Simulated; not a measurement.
# SnH₂+ (doublet): one geometry, many settings at scale of all distances = 1.506

What do other methods and options give for SnH₂+ (doublet) at this geometry, and how long do they take?

Program: an electronic-structure code, Gaussian basis. Level of theory: the settings change from run to run. These are calculated values, not measurements.

9 further runs of the same task are left out: 7 that didn't finish, 2 set aside as unsound or not needed.

### 1 The geometry

The geometry derives from a PBE0/def2-TZVP stationary point (not a proven minimum). All distances are scaled together. No spin-orbit coupling is included. Elements past krypton take def2 core potentials.

3 atoms, charge 1, spin multiplicity 2.

Atoms are counted from 1 here; the program's logs count them from 0.

No contacts short enough for the rule that draws bonds.

### 2 CCSD(T)/def2-SVP

Input file in.yaml:

```yaml
crystal:
  periodic: [false, false, false]
  atoms:
    - {symbol: Sn, position_ang: [0.000000, 0.000000, 0.000000]}
    - {symbol: H, position_ang: [0.000000, 0.000000, -2.493032]}
    - {symbol: H, position_ang: [0.000000, 0.000000, 2.493032]}
basis:
  gaussian: {orbitals: def2-SVP}
total_charge: 1
magnetization: {spin_polarized: true, initial_magnetization: 1}
hamiltonian: {xc: {name: B3LYP}}
correlation: {method: ccsd_t, electrons: outside_noble_gas}
scf: {omitted_lower_state_checks: [cluster_reference]}
output: {forces: true}
```

On the command line:

```
$ dft run in.yaml --threads 1 --pin off --events-out ev --progress --plain --max-ram 2393MiB
```

The log of the run:

```text
Functional definition: B3LYP
  name "B3LYP"
  cite "Stephens, Devlin, Chabalowski & Frisch, J. Phys. Chem. 98, 11623 (1994) doi:10.1021/j100096a001"
  cite "Becke, Phys. Rev. A 38, 3098 (1988) doi:10.1103/PhysRevA.38.3098"
  cite "Lee, Yang & Parr, Phys. Rev. B 37, 785 (1988) doi:10.1103/PhysRevB.37.785"
  cite "Vosko, Wilk & Nusair, Can. J. Phys. 58, 1200 (1980) doi:10.1139/p80-159"
  parameter a0 = 0.2
  parameter ax = 0.72
  parameter ac = 0.81
  exchange = (1 - a0 - ax)*slater_x + ax*b88_x + a0*exact_x
  correlation = (1 - ac)*vwn_rpa_c + ac*lyp_c
these checks for a lower state are left out or cut short: cluster_reference
444 factors; integrals over basis functions are off by at most 5.9e-4 eV
mean field evaluation 1: about -5853.1342 eV, gradient 6.4e0 eV
mean field evaluation 2: about -5853.1464 eV, gradient 6.4e0 eV
mean field evaluation 4: about -5853.8548 eV, gradient 1.1e0 eV
mean field evaluation 8: about -5853.8790 eV, gradient 8.7e-2 eV
mean field evaluation 16: about -5853.8792 eV, gradient 2.0e-6 eV
mean field evaluation 32: about -5853.8792 eV, gradient 1.9e-6 eV
mean field -5853.87924687 eV, -215.1260944207 hartree, gradient 1.9e-6 eV, S^2 0.861313; 2 other end points of the search recorded, 0 dependent functions left out
9 core orbitals not correlated: weight in the atoms' cores, before any rotation towards them, 1.000 or more for the frozen orbitals, at most 0.000 for the correlated occupied ones
reference -5825.49467070 eV, -214.0829804861 hartree; 3, 2 occupied and 24, 25 virtual orbitals, 444 factors
second order -1.47891318 eV of doubles, -0.25031958 eV of singles
cycle   1  -2.06034479 eV  change   -3.2e-1 eV  update   6.8e-2
cycle   2  -2.26839875 eV  change   -2.1e-1 eV  update   3.7e-2
cycle   3  -2.30257291 eV  change   -3.4e-2 eV  update   2.2e-2
cycle   4  -2.35053678 eV  change   -4.8e-2 eV  update   1.6e-2
cycle   5  -2.36537430 eV  change   -1.5e-2 eV  update   6.3e-3
cycle   6  -2.36533890 eV  change    3.5e-5 eV  update   1.2e-3
cycle   7  -2.36567104 eV  change   -3.3e-4 eV  update   3.3e-4
cycle   8  -2.36572389 eV  change   -5.3e-5 eV  update   1.1e-4
cycle   9  -2.36568410 eV  change    4.0e-5 eV  update   3.3e-5
cycle  10  -2.36569009 eV  change   -6.0e-6 eV  update   9.8e-6
cycle  11  -2.36568970 eV  change    3.9e-7 eV  update   3.1e-6
cycle  12  -2.36568937 eV  change    3.3e-7 eV  update   1.1e-6
cycle  13  -2.36568885 eV  change    5.2e-7 eV  update   2.9e-7
perturbative correction -0.05916400 eV, -0.0021742369 hartree
the calculation of the forces begins
Total energy: -5827.91952355 eV, -214.1720921847 hartree
Atom 0 at     0.000000     0.000000     0.000000 Å, force     0.000000     0.000000    -0.000000 eV/Å
Atom 1 at     0.000000     0.000000    -2.493032 Å, force    -0.000000    -0.000000     1.032767 eV/Å
Atom 2 at     0.000000     0.000000     2.493032 Å, force     0.000000    -0.000000    -1.032767 eV/Å
Dipole moment:    -0.000000     0.000000     0.000000 e Å
Checks for a lower state left out: cluster_reference
```

Wall time 2.7 s (1 thread of Arm Neoverse V1, shared host).

From the report: ⟨S²⟩ of the determinant 0.861 (pure doublet: 0.75); correlation -2.4249 eV; T1 0.019; largest double amplitude 0.23. The orbitals are Kohn-Sham ones, so correlation energy and T1 don't compare with those on Hartree-Fock orbitals.

### 3 CISD/def2-SVPD

Input file in.yaml:

```yaml
crystal:
  periodic: [false, false, false]
  atoms:
    - {symbol: Sn, position_ang: [0.000000, 0.000000, 0.000000]}
    - {symbol: H, position_ang: [0.000000, 0.000000, -2.493032]}
    - {symbol: H, position_ang: [0.000000, 0.000000, 2.493032]}
basis:
  gaussian: {orbitals: def2-SVPD}
total_charge: 1
magnetization: {spin_polarized: false, initial_magnetization: 1}
correlation: {active_space: {ras: {orbitals: [2, 1, 36], electrons: 5, max_holes: 2, max_particles: 2}, fixed_orbitals: true}}
```

Same command.

The log of the run:

```text
Functional definition: HF
  name "HF"
  cite "Fock, Z. Phys. 61, 126 (1930) doi:10.1007/BF01340294"
  parent pbe
  exchange = exact_x
  correlation = 0
584 factors; integrals over basis functions are off by at most 3.0e-4 eV
mean field evaluation 1: about -5824.4744 eV, gradient 6.2e0 eV
mean field evaluation 2: about -5824.4786 eV, gradient 6.2e0 eV
mean field evaluation 4: about -5824.8486 eV, gradient 5.1e-1 eV
mean field evaluation 8: about -5824.8500 eV, gradient 1.3e-4 eV
mean field evaluation 16: about -5824.8500 eV, gradient 1.0e-5 eV
mean field evaluation 32: about -5825.3578 eV, gradient 5.1e-6 eV
mean field evaluation 64: about -5824.8477 eV, gradient 5.4e-1 eV
mean field -5825.35780897 eV, -214.0779509102 hartree, gradient 5.1e-6 eV, S^2 0.750000; 4 other end points of the search recorded, 0 dependent functions left out
reference -5825.35780897 eV, -214.0779509102 hartree; 12, 11 occupied and 36, 37 virtual orbitals, 584 factors
state -5827.91535141 eV, -214.1719388616 hartree
Total energy: -5827.91535141 eV, -214.1719388616 hartree
```

It took 1.3 s on 1 thread of Arm Neoverse V1, shared host.

From the report: 4,693 determinants.

### 4 MRCISD+Q(3,6)/def2-mTZVP

Input file in.yaml:

```yaml
crystal:
  periodic: [false, false, false]
  atoms:
    - {symbol: Sn, position_ang: [0.000000, 0.000000, 0.000000]}
    - {symbol: H, position_ang: [0.000000, 0.000000, -2.493032]}
    - {symbol: H, position_ang: [0.000000, 0.000000, 2.493032]}
basis:
  gaussian: {orbitals: def2-mTZVP}
total_charge: 1
magnetization: {spin_polarized: false, initial_magnetization: 1}
hamiltonian: {pseudopotentials: {relativity: scalar}}
correlation: {method: fic_mrcisd_q, electrons: outside_noble_gas, active_space: {window: {electrons: 3, orbitals: 6}}}
```

Same command.

The log of the run:

```text
Functional definition: HF
  name "HF"
  cite "Fock, Z. Phys. 61, 126 (1930) doi:10.1007/BF01340294"
  parent pbe
  exchange = exact_x
  correlation = 0
504 factors; integrals over basis functions are off by at most 1.6e-4 eV
mean field evaluation 1: about -5824.4949 eV, gradient 6.2e0 eV
mean field evaluation 2: about -5824.5108 eV, gradient 6.2e0 eV
mean field evaluation 4: about -5824.8807 eV, gradient 7.2e-1 eV
mean field evaluation 8: about -5824.8822 eV, gradient 1.8e-4 eV
mean field evaluation 16: about -5824.8822 eV, gradient 1.4e-5 eV
mean field evaluation 32: about -5825.4028 eV, gradient 1.6e-6 eV
mean field evaluation 64: about -5825.3422 eV, gradient 1.3e0 eV
mean field -5825.40277114 eV, -214.0796032396 hartree, gradient 1.6e-6 eV, S^2 0.750000; 4 other end points of the search recorded, 0 dependent functions left out
reference -5824.88220270 eV, -214.0604727024 hartree; 12, 11 occupied and 30, 31 virtual orbitals, 504 factors
state -5826.85719725 eV, -214.1330524132 hartree
contracted CI cycle   1: correlation 0.00000000 eV, 0.0000000000 hartree, residual 6.47e0 eV
contracted CI cycle   2: correlation -1.17970606 eV, -0.0433533982 hartree, residual 1.69e0 eV
contracted CI cycle   3: correlation -1.23718442 eV, -0.0454656887 hartree, residual 6.57e-1 eV
contracted CI cycle   4: correlation -1.24413383 eV, -0.0457210748 hartree, residual 2.04e-1 eV
contracted CI cycle   5: correlation -1.24493003 eV, -0.0457503347 hartree, residual 6.61e-2 eV
contracted CI cycle   6: correlation -1.24499582 eV, -0.0457527525 hartree, residual 2.36e-2 eV
contracted CI cycle   7: correlation -1.24500564 eV, -0.0457531133 hartree, residual 8.34e-3 eV
contracted CI cycle   8: correlation -1.24500707 eV, -0.0457531659 hartree, residual 2.92e-3 eV
contracted CI cycle   9: correlation -1.24500721 eV, -0.0457531712 hartree, residual 1.04e-3 eV
state -5826.85719725 eV, -214.1330524132 hartree; corrected -5828.16420550 eV, -214.1810840805 hartree
Total energy: -5828.16420550 eV, -214.1810840805 hartree
Relativity: scalar
```

Wall time 3.8 s (1 thread of Arm Neoverse V1, shared host).

From the report: 45 determinants; active occupations 1.82, 1.00, 0.18, 0.00, 0.00, 0.00.

### 5 HF/def2-SVPD

Input file in.yaml:

```yaml
crystal:
  periodic: [false, false, false]
  atoms:
    - {symbol: Sn, position_ang: [0.000000, 0.000000, 0.000000]}
    - {symbol: H, position_ang: [0.000000, 0.000000, -2.493032]}
    - {symbol: H, position_ang: [0.000000, 0.000000, 2.493032]}
basis:
  gaussian: {orbitals: def2-SVPD}
total_charge: 1
magnetization: {spin_polarized: true, initial_magnetization: 1}
hamiltonian: {xc: hf}
output: {orbitals: {seedname: orbitals}}
```

The command is unchanged.

The log of the run:

```text
Functional definition: HF
  name "HF"
  cite "Fock, Z. Phys. 61, 126 (1930) doi:10.1007/BF01340294"
  parent pbe
  exchange = exact_x
  correlation = 0
584 factors; integrals over basis functions are off by at most 3.0e-4 eV
mean field evaluation 1: about -5824.5784 eV, gradient 6.4e0 eV
mean field evaluation 2: about -5824.5826 eV, gradient 6.4e0 eV
mean field evaluation 4: about -5825.8723 eV, gradient 2.6e0 eV
mean field evaluation 8: about -5826.1629 eV, gradient 7.0e-4 eV
mean field evaluation 16: about -5825.8255 eV, gradient 1.2e0 eV
mean field evaluation 32: about -5825.4138 eV, gradient 3.8e-1 eV
mean field evaluation 64: about -5826.1629 eV, gradient 6.4e-6 eV
mean field -5826.16287692 eV, -214.1075366116 hartree, gradient 6.4e-6 eV, S^2 1.181806; 3 other end points of the search recorded, 0 dependent functions left out
reference -5826.16287692 eV, -214.1075366116 hartree; 12, 11 occupied and 36, 37 virtual orbitals, 584 factors
Total energy: -5826.16287692 eV, -214.1075366116 hartree
```

It took 0.81 s on 1 thread of Arm Neoverse V1, shared host.

From the report: ⟨S²⟩ of the determinant 1.182 (pure doublet: 0.75).

### 6 BCCD on UHF/def2-SVP

in.yaml: that of step 5 with these lines changed.

```diff
@@ -7,6 +7,6 @@
 basis:
-  gaussian: {orbitals: def2-SVPD}
+  gaussian: {orbitals: def2-SVP}
 total_charge: 1
 magnetization: {spin_polarized: true, initial_magnetization: 1}
-hamiltonian: {xc: hf}
-output: {orbitals: {seedname: orbitals}}
+correlation: {method: bccd, electrons: outside_noble_gas, diis_vectors: 12}
+scf: {lower_state_search: full}
```

Same command.

The log of the run:

```text
Functional definition: HF
  name "HF"
  cite "Fock, Z. Phys. 61, 126 (1930) doi:10.1007/BF01340294"
  parent pbe
  exchange = exact_x
  correlation = 0
444 factors; integrals over basis functions are off by at most 5.9e-4 eV
mean field evaluation 1: about -5824.4998 eV, gradient 6.4e0 eV
mean field evaluation 2: about -5824.5110 eV, gradient 6.5e0 eV
mean field evaluation 4: about -5825.8194 eV, gradient 2.6e0 eV
mean field evaluation 8: about -5826.1097 eV, gradient 8.0e-4 eV
mean field evaluation 16: about -5826.1015 eV, gradient 1.5e-1 eV
mean field evaluation 32: about -5826.1025 eV, gradient 2.4e-1 eV
mean field evaluation 64: about -5825.3717 eV, gradient 1.2e0 eV
mean field evaluation 96: about -5819.0758 eV, gradient 1.4e1 eV
mean field evaluation 128: about -5820.4649 eV, gradient 1.4e0 eV
mean field evaluation 160: about -5826.1096 eV, gradient 7.4e-2 eV
mean field evaluation 192: about -5825.3372 eV, gradient 3.6e-1 eV
mean field evaluation 224: about -5825.3375 eV, gradient 5.4e-4 eV
mean field evaluation 256: about -5823.0886 eV, gradient 5.6e-1 eV
mean field evaluation 288: about -5825.4483 eV, gradient 1.5e0 eV
mean field evaluation 320: about -5825.5993 eV, gradient 7.1e-1 eV
mean field evaluation 352: about -5814.5138 eV, gradient 1.2e1 eV
mean field evaluation 384: about -5826.1097 eV, gradient 2.0e-2 eV
mean field evaluation 416: about -5824.4818 eV, gradient 3.6e0 eV
mean field evaluation 448: about -5825.3375 eV, gradient 6.5e-6 eV
mean field -5826.10969065 eV, -214.1055820523 hartree, gradient 2.9e-6 eV, S^2 1.186485; 18 other end points of the search recorded, 0 dependent functions left out
determinant -5826.10969065 eV, -214.1055820523 hartree, with singles and doubles -5827.93269212 eV, -214.1725761207 hartree
determinant -5825.62078396 eV, -214.0876150631 hartree, with singles and doubles -5826.83940810 eV, -214.1323986742 hartree
determinant -5825.33748758 eV, -214.0772041131 hartree, with singles and doubles -5826.52828721 eV, -214.1209651924 hartree
determinant -5825.18367970 eV, -214.0715517778 hartree, with singles and doubles -5827.65998690 eV, -214.1625543889 hartree
determinant -5825.18102614 eV, -214.0714542611 hartree, with singles and doubles -5827.71608850 eV, -214.1646160844 hartree
determinant -5823.15985321 eV, -213.9971775259 hartree, with singles and doubles -5826.97782782 eV, -214.1374855048 hartree
determinant -5826.10969065 eV, -214.1055820523 hartree, with singles and doubles -5827.94749367 eV, -214.1731200678 hartree
determinant -5825.18367970 eV, -214.0715517778 hartree, with singles and doubles -5827.85265810 eV, -214.1696349248 hartree
determinant -5825.18102614 eV, -214.0714542611 hartree, with singles and doubles -5827.87418621 eV, -214.1704260681 hartree
9 core orbitals not correlated: weight in the atoms' cores, before any rotation towards them, 1.000 or more for the frozen orbitals, at most 0.000 for the correlated occupied ones
reference -5826.10969065 eV, -214.1055820523 hartree; 3, 2 occupied and 24, 25 virtual orbitals, 444 factors
second order -1.05083654 eV of doubles, -0.00000000 eV of singles
cycle   1  -1.86665766 eV  change   -2.9e-2 eV  update   2.5e-2
cycle   2  -1.84287829 eV  change    2.4e-2 eV  update   9.9e-3
cycle   3  -1.83244828 eV  change    1.0e-2 eV  update   4.3e-3
cycle   4  -1.83260009 eV  change   -1.5e-4 eV  update   1.4e-3
cycle   5  -1.83404238 eV  change   -1.4e-3 eV  update   7.2e-4
cycle   6  -1.83543349 eV  change   -1.4e-3 eV  update   4.2e-4
cycle   7  -1.83607158 eV  change   -6.4e-4 eV  update   2.0e-4
cycle   8  -1.83624844 eV  change   -1.8e-4 eV  update   6.7e-5
cycle   9  -1.83627367 eV  change   -2.5e-5 eV  update   2.2e-5
cycle  10  -1.83627653 eV  change   -2.9e-6 eV  update   7.8e-6
cycle  11  -1.83627810 eV  change   -1.6e-6 eV  update   2.9e-6
Total energy: -5827.94596874 eV, -214.1730640277 hartree
```

Run time: 2.5 s. Hardware: 1 thread of Arm Neoverse V1, shared host.

From the report: ⟨S²⟩ of the determinant 1.186 (pure doublet: 0.75); correlation -1.8363 eV; largest double amplitude 0.23.

### 7 BCCD(T) on UHF/def2-SVP

in.yaml: that of step 6 with these lines changed.

```diff
@@ -10,3 +10,3 @@
 magnetization: {spin_polarized: true, initial_magnetization: 1}
-correlation: {method: bccd, electrons: outside_noble_gas, diis_vectors: 12}
-scf: {lower_state_search: full}
+correlation: {method: bccd_t, electrons: outside_noble_gas}
+scf: {omitted_lower_state_checks: [cluster_reference]}
```

Launched as before.

The log of the run:

```text
Functional definition: HF
  name "HF"
  cite "Fock, Z. Phys. 61, 126 (1930) doi:10.1007/BF01340294"
  parent pbe
  exchange = exact_x
  correlation = 0
these checks for a lower state are left out or cut short: cluster_reference
444 factors; integrals over basis functions are off by at most 5.9e-4 eV
mean field evaluation 1: about -5824.4998 eV, gradient 6.4e0 eV
mean field evaluation 2: about -5824.5110 eV, gradient 6.5e0 eV
mean field evaluation 4: about -5825.8194 eV, gradient 2.6e0 eV
mean field evaluation 8: about -5826.1097 eV, gradient 8.0e-4 eV
mean field evaluation 16: about -5825.3375 eV, gradient 1.3e-3 eV
mean field evaluation 32: about -5826.1057 eV, gradient 3.0e-1 eV
mean field evaluation 64: about -5825.6208 eV, gradient 4.8e-4 eV
mean field -5826.10969065 eV, -214.1055820523 hartree, gradient 2.9e-6 eV, S^2 1.186485; 9 other end points of the search recorded, 0 dependent functions left out
9 core orbitals not correlated: weight in the atoms' cores, before any rotation towards them, 1.000 or more for the frozen orbitals, at most 0.000 for the correlated occupied ones
reference -5826.10969065 eV, -214.1055820523 hartree; 3, 2 occupied and 24, 25 virtual orbitals, 444 factors
second order -1.05083654 eV of doubles, -0.00000000 eV of singles
cycle   1  -1.38313887 eV  change   -3.3e-1 eV  update   7.0e-2
cycle   2  -1.63468192 eV  change   -2.5e-1 eV  update   4.7e-2
cycle   3  -1.78028571 eV  change   -1.5e-1 eV  update   3.2e-2
cycle   4  -1.84828507 eV  change   -6.8e-2 eV  update   1.7e-2
cycle   5  -1.83765618 eV  change    1.1e-2 eV  update   6.4e-3
cycle   6  -1.83887755 eV  change   -1.2e-3 eV  update   2.0e-3
cycle   7  -1.83656712 eV  change    2.3e-3 eV  update   7.7e-4
cycle   8  -1.83629397 eV  change    2.7e-4 eV  update   2.0e-4
cycle   9  -1.83619360 eV  change    1.0e-4 eV  update   7.8e-5
cycle  10  -1.83625118 eV  change   -5.8e-5 eV  update   2.7e-5
cycle  11  -1.83626628 eV  change   -1.5e-5 eV  update   1.0e-5
cycle  12  -1.83627863 eV  change   -1.2e-5 eV  update   3.9e-6
cycle  13  -1.83627851 eV  change    1.2e-7 eV  update   8.6e-7
perturbative correction -0.05962664 eV, -0.0021912386 hartree
Total energy: -5828.00559580 eV, -214.1752552814 hartree
Checks for a lower state left out: cluster_reference
```

Run time: 1.1 s. Hardware: 1 thread of Arm Neoverse V1, shared host.

From the report: ⟨S²⟩ of the determinant 1.186 (pure doublet: 0.75); correlation -1.8959 eV; largest double amplitude 0.23.

### 8 CCSDT on ROHF/def2-TZVP

Input file in.yaml:

```yaml
crystal:
  periodic: [false, false, false]
  atoms:
    - {symbol: Sn, position_ang: [0.000000, 0.000000, 0.000000]}
    - {symbol: H, position_ang: [0.000000, 0.000000, -2.493032]}
    - {symbol: H, position_ang: [0.000000, 0.000000, 2.493032]}
basis:
  gaussian: {orbitals: def2-TZVP}
total_charge: 1
magnetization: {spin_polarized: false, initial_magnetization: 1}
correlation: {method: ccsdt, electrons: outside_noble_gas, diis_vectors: 12}
```

Same command.

The log of the run:

```text
Functional definition: HF
  name "HF"
  cite "Fock, Z. Phys. 61, 126 (1930) doi:10.1007/BF01340294"
  parent pbe
  exchange = exact_x
  correlation = 0
996 factors; integrals over basis functions are off by at most 2.0e-7 eV
mean field evaluation 1: about -5824.5966 eV, gradient 6.4e0 eV
mean field evaluation 2: about -5824.5959 eV, gradient 6.4e0 eV
mean field evaluation 4: about -5824.9520 eV, gradient 7.2e-1 eV
mean field evaluation 8: about -5824.9529 eV, gradient 3.3e-4 eV
mean field evaluation 16: about -5824.9529 eV, gradient 7.5e-6 eV
mean field evaluation 32: about -5824.5966 eV, gradient 6.4e0 eV
mean field evaluation 64: about -5823.1023 eV, gradient 5.0e-3 eV
mean field evaluation 96: about -5823.1023 eV, gradient 2.5e-4 eV
mean field evaluation 128: about -5821.6173 eV, gradient 1.5e-3 eV
mean field -5825.46543630 eV, -214.0819061418 hartree, gradient 5.3e-6 eV, S^2 0.750000; 6 other end points of the search recorded, 0 dependent functions left out
mean field evaluation 160: about -5825.7733 eV, gradient 3.5e0 eV
mean field evaluation 192: about -5825.3626 eV, gradient 3.4e-4 eV
determinant -5825.46543630 eV, -214.0819061418 hartree, with singles and doubles -5828.27175840 eV, -214.1850365766 hartree
determinant -5824.95290770 eV, -214.0630710631 hartree, with singles and doubles -5828.36443229 eV, -214.1884422795 hartree
determinant -5823.10232139 eV, -213.9950632706 hartree, with singles and doubles -5827.27048591 eV, -214.1482404914 hartree
determinant -5825.46543630 eV, -214.0819061418 hartree, with singles and doubles -5828.24216005 eV, -214.1839488574 hartree
determinant -5824.95290770 eV, -214.0630710631 hartree, with singles and doubles -5828.28341668 eV, -214.1854650105 hartree
determinant -5825.46543630 eV, -214.0819061418 hartree, with singles and doubles -5828.26530435 eV, -214.1847993948 hartree
determinant -5824.95290770 eV, -214.0630710631 hartree, with singles and doubles -5828.28746500 eV, -214.1856137837 hartree
mean field evaluation 224: about -5824.9529 eV, gradient 2.7e-6 eV
9 core orbitals not correlated: weight in the atoms' cores, before any rotation towards them, 1.000 or more for the frozen orbitals, at most 0.000 for the correlated occupied ones
reference -5824.95290770 eV, -214.0630710631 hartree; 3, 2 occupied and 50, 51 virtual orbitals, 996 factors
second order -2.15370932 eV of doubles, -0.38603025 eV of singles
cycle   1  -2.83839685 eV  change   -5.7e-1 eV  update   9.8e-2
cycle   2  -3.12729730 eV  change   -2.9e-1 eV  update   5.5e-2
cycle   3  -3.40643387 eV  change   -2.8e-1 eV  update   3.2e-2
cycle   4  -3.44103536 eV  change   -3.5e-2 eV  update   9.6e-3
cycle   5  -3.43974936 eV  change    1.3e-3 eV  update   6.5e-3
cycle   6  -3.45242105 eV  change   -1.3e-2 eV  update   3.4e-3
cycle   7  -3.44820936 eV  change    4.2e-3 eV  update   1.3e-3
cycle   8  -3.44909621 eV  change   -8.9e-4 eV  update   5.5e-4
cycle   9  -3.45052833 eV  change   -1.4e-3 eV  update   1.9e-4
cycle  10  -3.44996224 eV  change    5.7e-4 eV  update   8.8e-5
cycle  11  -3.44995871 eV  change    3.5e-6 eV  update   2.9e-5
cycle  12  -3.44998791 eV  change   -2.9e-5 eV  update   9.8e-6
cycle  13  -3.44998302 eV  change    4.9e-6 eV  update   3.6e-6
cycle  14  -3.44998118 eV  change    1.8e-6 eV  update   1.5e-6
cycle  15  -3.44998169 eV  change   -5.1e-7 eV  update   6.1e-7
cycle  16  -3.44998150 eV  change    1.9e-7 eV  update   2.8e-7
cycle  17  -3.44998154 eV  change   -4.0e-8 eV  update   1.4e-7
WARN: these amplitudes may be one of several solutions (largest doubles amplitude 0.26, level shift 2.11 eV)
Total energy: -5828.40288925 eV, -214.1898555464 hartree
```

It took 22 s on 1 thread of Arm Neoverse V1, shared host; peak memory 0.35 GiB.

From the report: correlation -3.4500 eV; T1 0.068; largest double amplitude 0.26. The report flags that the cluster equations may have other roots.

(Continued in part 2 of 2.)
